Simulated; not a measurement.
# BH₅OSSi: a spread of methods and bases

Aim: run BH₅OSSi under a spread of inputs, and see what each costs and gives.

Method: the settings change from run to run; program: unnamed code, Gaussian basis.

## (1) The relaxed structure

The structure was relaxed beforehand with PBE0-D4 in a triple-zeta def2 set.

9 atoms, charge 0, spin multiplicity 1.

Atoms are counted from 1 here; the program's logs count them from 0.

Bond lengths: O1–B2 1.345 Å, O1–H5 0.964 Å, B2–S3 1.826 Å, B2–H6 1.193 Å, S3–Si4 2.136 Å, Si4–H7 1.483 Å, Si4–H8 1.493 Å, Si4–H9 1.481 Å. Angles: B2–O1–H5 114.8°, O1–B2–S3 127.3°, O1–B2–H6 118.2°, S3–B2–H6 114.5°, B2–S3–Si4 104.8°, S3–Si4–H7 111.1°, S3–Si4–H8 110.4°, S3–Si4–H9 108.8°, H7–Si4–H8 108.1°, H7–Si4–H9 109.9°, H8–Si4–H9 108.5°.

## (2) RPA/def2-mTZVPP

Options: atoms shaken by 0.08 Å.

in.yaml

```yaml
crystal:
  periodic: [false, false, false]
  atoms:
    - {symbol: O, position_ang: [0.198766, 0.902289, -1.726556]}
    - {symbol: B, position_ang: [0.566063, 1.423022, -0.574162]}
    - {symbol: S, position_ang: [0.563533, 0.791200, 1.073453]}
    - {symbol: Si, position_ang: [-0.391015, -1.105922, 0.915105]}
    - {symbol: H, position_ang: [-0.352950, 0.006524, -1.534023]}
    - {symbol: H, position_ang: [1.229296, 2.580241, -0.819004]}
    - {symbol: H, position_ang: [0.639999, -2.226983, 0.820124]}
    - {symbol: H, position_ang: [-1.291902, -1.169740, -0.517542]}
    - {symbol: H, position_ang: [-1.458863, -1.269704, 1.876561]}
basis:
  gaussian: {orbitals: def2-mTZVPP}
hamiltonian: {xc: {name: HF}}
correlation: {method: rpa}
```

Launch:

```sh
dft run in.yaml --threads 2 --pin off --events-out ev --progress --plain --max-ram 4352MiB
```

Log:

```text
Functional definition: HF
  name "HF"
  cite "Fock, Z. Phys. 61, 126 (1930) doi:10.1007/BF01340294"
  parent pbe
  exchange = exact_x
  correlation = 0
1123 factors; integrals over basis functions are off by at most 1.4e-3 eV
mean field evaluation 1: about -21467.4640 eV, gradient 3.5e1 eV
mean field evaluation 2: about -21467.4771 eV, gradient 3.5e1 eV
mean field evaluation 4: about -21470.3591 eV, gradient 3.4e0 eV
mean field evaluation 8: about -21470.4117 eV, gradient 2.3e-1 eV
mean field -21470.41206554 eV, -789.0230902406 hartree, gradient 1.8e-6 eV, S^2 0.000000; 0 other end points of the search recorded, 0 dependent functions left out
12 core orbitals not correlated: weight in the atoms' cores, before any rotation towards them, 1.000 or more for the frozen orbitals, at most 0.000 for the correlated occupied ones
reference -21470.41206554 eV, -789.0230902406 hartree; 12, 12 occupied and 98, 98 virtual orbitals, 1123 factors
Total energy: -21488.13506803 eV, -789.6743985690 hartree
```

It took 1.6 s on 2 threads of Arm Neoverse V2, shared host.

## (3) revPBE/def2-SVP

This run has charge -1, multiplicity 2, a grid of angular degree 47.

in.yaml

```yaml
crystal:
  periodic: [false, false, false]
  atoms:
    - {symbol: O, position_ang: [0.187428, 0.922026, -1.698167]}
    - {symbol: B, position_ang: [0.689959, 1.454019, -0.569499]}
    - {symbol: S, position_ang: [0.586990, 0.766064, 1.119035]}
    - {symbol: Si, position_ang: [-0.400999, -1.113566, 0.884320]}
    - {symbol: H, position_ang: [-0.297393, 0.097837, -1.575055]}
    - {symbol: H, position_ang: [1.266663, 2.496076, -0.644925]}
    - {symbol: H, position_ang: [0.567663, -2.235269, 0.929397]}
    - {symbol: H, position_ang: [-1.110479, -1.167217, -0.428114]}
    - {symbol: H, position_ang: [-1.401232, -1.266171, 1.966110]}
basis:
  gaussian: {orbitals: def2-SVP, final_grid: {core_spheres: 20, valence_spheres: 16, degree: 47}}
total_charge: -1
magnetization: {spin_polarized: true, initial_magnetization: 1}
hamiltonian: {xc: {name: revPBE}}
output: {forces: true}
```

The command is unchanged.

Log, shortened:

```text
Functional definition: revPBE
  name "revPBE"
  cite "Zhang & Yang, Phys. Rev. Lett. 80, 890 (1998) doi:10.1103/PhysRevLett.80.890"
  cite "Perdew, Burke & Ernzerhof, Phys. Rev. Lett. 77, 3865 (1996) doi:10.1103/PhysRevLett.77.3865"
[...]
988 factors; their error is unknown
[...]
mean field -21505.92157484 eV, -790.3280406381 hartree, gradient 1.3e-5 eV, S^2 0.753819; 8 other end points of the search recorded, 0 dependent functions left out
[...]
reference -21505.92162063 eV, -790.3280423209 hartree; 25, 24 occupied and 64, 65 virtual orbitals, 988 factors
Total energy: -21505.92162063 eV, -790.3280423209 hartree
Atom 0 at     0.187428     0.922026    -1.698167 Å, force    -0.710214    -0.474836    -2.715391 eV/Å
Atom 1 at     0.689959     1.454019    -0.569499 Å, force     0.426024     1.495514     1.575290 eV/Å
Atom 2 at     0.586990     0.766064     1.119035 Å, force    -0.669091     0.330061     0.703646 eV/Å
Atom 3 at    -0.400999    -1.113566     0.884320 Å, force     0.712335    -0.177489     1.058134 eV/Å
Atom 4 at    -0.297393     0.097837    -1.575055 Å, force    -0.309121    -0.673042     0.228943 eV/Å
Atom 5 at     1.266663     2.496076    -0.644925 Å, force     0.958847     0.497429    -0.211531 eV/Å
Atom 6 at     0.567663    -2.235269     0.929397 Å, force    -0.008524    -0.990915    -0.252831 eV/Å
Atom 7 at    -1.110479    -1.167217    -0.428114 Å, force    -0.174191     0.156917    -1.007860 eV/Å
Atom 8 at    -1.401232    -1.266171     1.966110 Å, force    -0.226065    -0.163639     0.621602 eV/Å
Dipole moment:    -0.184852    -0.360631     0.085143 e Å
```

It took 7 s on 2 threads of Arm Neoverse V2, shared host.

Largest force 2.847 eV/Å, ⟨S²⟩ 0.754.

## (4) LC-wPBE/def2-mTZVPP

Set apart from the defaults: a grid of angular degree 23.

Changes to in.yaml since step 3:

```diff
@@ -13,6 +13,4 @@
 basis:
-  gaussian: {orbitals: def2-SVP, final_grid: {core_spheres: 20, valence_spheres: 16, degree: 47}}
-total_charge: -1
-magnetization: {spin_polarized: true, initial_magnetization: 1}
-hamiltonian: {xc: {name: revPBE}}
+  gaussian: {orbitals: def2-mTZVPP, final_grid: {core_spheres: 8, valence_spheres: 7, degree: 23}}
+hamiltonian: {xc: {name: LC-wPBE}}
 output: {forces: true}
```

The command is unchanged.

Log, shortened:

```text
Functional definition: LC-wPBE
  name "LC-wPBE"
  cite "Vydrov & Scuseria, J. Chem. Phys. 125, 234109 (2006) doi:10.1063/1.2409292"
  cite "Heyd & Scuseria, J. Chem. Phys. 120, 7274 (2004) doi:10.1063/1.1668634"
  cite "Ernzerhof & Perdew, J. Chem. Phys. 109, 3313 (1998) doi:10.1063/1.476928"
  cite "Perdew, Burke & Ernzerhof, Phys. Rev. Lett. 77, 3865 (1996) doi:10.1103/PhysRevLett.77.3865"
  parent pbe
[...]
1107 factors; their error is unknown
450 factors; integrals over basis functions are off by at most 1.4e-5 eV
[...]
mean field -21514.25328774 eV, -790.6342254397 hartree, gradient 1.0e-5 eV, S^2 0.000000; 0 other end points of the search recorded, 0 dependent functions left out
[...]
reference -21514.25328775 eV, -790.6342254400 hartree; 24, 24 occupied and 98, 98 virtual orbitals, 1107 factors
Total energy: -21514.25328775 eV, -790.6342254400 hartree
Atom 0 at     0.187428     0.922026    -1.698167 Å, force    -0.023243    -0.045530     0.038499 eV/Å
Atom 1 at     0.689959     1.454019    -0.569499 Å, force     0.088933     0.119551     0.111961 eV/Å
Atom 2 at     0.586990     0.766064     1.119035 Å, force    -0.056035    -0.069100    -0.114597 eV/Å
Atom 3 at    -0.400999    -1.113566     0.884320 Å, force    -0.042366    -0.083769     0.005439 eV/Å
Atom 4 at    -0.297393     0.097837    -1.575055 Å, force    -0.006470    -0.001819    -0.050271 eV/Å
Atom 5 at     1.266663     2.496076    -0.644925 Å, force    -0.025870    -0.041871    -0.024226 eV/Å
Atom 6 at     0.567663    -2.235269     0.929397 Å, force    -0.054467     0.089384    -0.000388 eV/Å
Atom 7 at    -1.110479    -1.167217    -0.428114 Å, force     0.049063     0.011778     0.104636 eV/Å
Atom 8 at    -1.401232    -1.266171     1.966110 Å, force     0.070455     0.021375    -0.071053 eV/Å
Dipole moment:    -0.214007    -0.396224     0.016827 e Å
```

It took 1.5 s on 2 threads of Arm Neoverse V2, shared host.

Largest force 0.186 eV/Å, dipole 2.16 D.

## (5) HF/aug-pcseg-2

Set apart from the defaults: atoms shaken by 0.08 Å, relativity set to none.

in.yaml

```yaml
crystal:
  periodic: [false, false, false]
  atoms:
    - {symbol: O, position_ang: [0.067168, 0.970355, -1.686349]}
    - {symbol: B, position_ang: [0.558791, 1.504360, -0.482747]}
    - {symbol: S, position_ang: [0.679632, 0.793376, 1.110079]}
    - {symbol: Si, position_ang: [-0.327250, -1.247425, 0.912425]}
    - {symbol: H, position_ang: [-0.298292, 0.022261, -1.739738]}
    - {symbol: H, position_ang: [1.326566, 2.373351, -0.610349]}
    - {symbol: H, position_ang: [0.615238, -2.071655, 1.014438]}
    - {symbol: H, position_ang: [-1.130345, -1.066061, -0.337158]}
    - {symbol: H, position_ang: [-1.442346, -1.202418, 2.091388]}
basis:
  gaussian: {orbitals: aug-pcseg-2}
hamiltonian: {xc: {name: HF}, pseudopotentials: {relativity: none}}
output: {forces: true}
```

Launched as before.

Log, shortened:

```text
Functional definition: HF
  name "HF"
  cite "Fock, Z. Phys. 61, 126 (1930) doi:10.1007/BF01340294"
  parent pbe
[...]
1589 factors; their error is unknown
[...]
mean field -21470.32198541 eV, -789.0197798569 hartree, gradient 1.7e-5 eV, S^2 0.000000; 0 other end points of the search recorded, 0 dependent functions left out
[...]
reference -21470.32198541 eV, -789.0197798569 hartree; 24, 24 occupied and 283, 283 virtual orbitals, 1589 factors
Total energy: -21470.32198541 eV, -789.0197798569 hartree
Atom 0 at     0.067168     0.970355    -1.686349 Å, force    -0.809184    -2.308229     1.267248 eV/Å
Atom 1 at     0.558791     1.504360    -0.482747 Å, force     0.500890    -1.470044    -3.430845 eV/Å
Atom 2 at     0.679632     0.793376     1.110079 Å, force    -0.887911    -2.027670     1.419010 eV/Å
Atom 3 at    -0.327250    -1.247425     0.912425 Å, force    -6.432504     7.234263     1.188307 eV/Å
Atom 4 at    -0.298292     0.022261    -1.739738 Å, force     1.240444     3.686094     0.608121 eV/Å
Atom 5 at     1.326566     2.373351    -0.610349 Å, force    -0.363876     1.083919    -0.184236 eV/Å
Atom 6 at     0.615238    -2.071655     1.014438 Å, force     4.635421    -4.829766     0.333482 eV/Å
Atom 7 at    -1.130345    -1.066061    -0.337158 Å, force     0.462073    -0.808015     0.268475 eV/Å
Atom 8 at    -1.442346    -1.202418     2.091388 Å, force     1.654646    -0.560553    -1.469562 eV/Å
Dipole moment:    -0.205191    -0.715628     0.057709 e Å
```

It took 7.5 s on 2 threads of Arm Neoverse V2, shared host; peak memory 1.1 GiB.

Largest force 9.753 eV/Å, dipole 3.59 D.

## (6) PBE0/def2-TZVPD

Options: coordinates scaled by 1.05, density fitting with cc-pVTZ-jkfit, a grid of angular degree 23, D3(BJ) with three-body dispersion.

in.yaml

```yaml
crystal:
  periodic: [false, false, false]
  atoms:
    - {symbol: O, position_ang: [0.196799, 0.968128, -1.783076]}
    - {symbol: B, position_ang: [0.724457, 1.526720, -0.597974]}
    - {symbol: S, position_ang: [0.616340, 0.804367, 1.174987]}
    - {symbol: Si, position_ang: [-0.421049, -1.169244, 0.928536]}
    - {symbol: H, position_ang: [-0.312262, 0.102728, -1.653808]}
    - {symbol: H, position_ang: [1.329996, 2.620880, -0.677171]}
    - {symbol: H, position_ang: [0.596046, -2.347032, 0.975867]}
    - {symbol: H, position_ang: [-1.166003, -1.225578, -0.449520]}
    - {symbol: H, position_ang: [-1.471294, -1.329480, 2.064415]}
basis:
  gaussian: {orbitals: def2-TZVPD, fitting: {mean_field: cc-pVTZ-jkfit}, final_grid: {core_spheres: 8, valence_spheres: 7, degree: 23}}
hamiltonian: {xc: {name: PBE0}, dispersion: d3bjatm}
```

Same command.

Log:

```text
Functional definition: PBE0
  name "PBE0"
  cite "Adamo & Barone, J. Chem. Phys. 110, 6158 (1999) doi:10.1063/1.478522"
  cite "Perdew, Burke & Ernzerhof, Phys. Rev. Lett. 77, 3865 (1996) doi:10.1103/PhysRevLett.77.3865"
  parent pbe
  parameter a = 0.25
  parameter kappa = 0.804
  parameter beta = 0.06672455060314922
  exchange = (1 - a)*pbe_x(kappa = kappa, mu = beta*pi^2/3) + a*exact_x
  correlation = pbe_c(beta = beta)
550 factors; integrals over basis functions are off by at most 6.8e-1 eV
mean field evaluation 1: about -21507.3135 eV, gradient 4.7e1 eV
mean field evaluation 2: about -21498.2917 eV, gradient 8.4e1 eV
mean field evaluation 4: about -21511.1785 eV, gradient 3.5e0 eV
mean field evaluation 8: about -21511.2119 eV, gradient 3.3e-2 eV
mean field -21511.21194052 eV, -790.5224579911 hartree, gradient 2.5e-5 eV, S^2 0.000000; 0 other end points of the search recorded, 0 dependent functions left out
reference -21511.21198926 eV, -790.5224597820 hartree; 24, 24 occupied and 187, 187 virtual orbitals, 550 factors
Total energy: -21511.38826350 eV, -790.5289377411 hartree
```

It took 2 s on 2 threads of Arm Neoverse V2, shared host; peak memory 0.29 GiB.

(Part 1 of 2 ends here.)
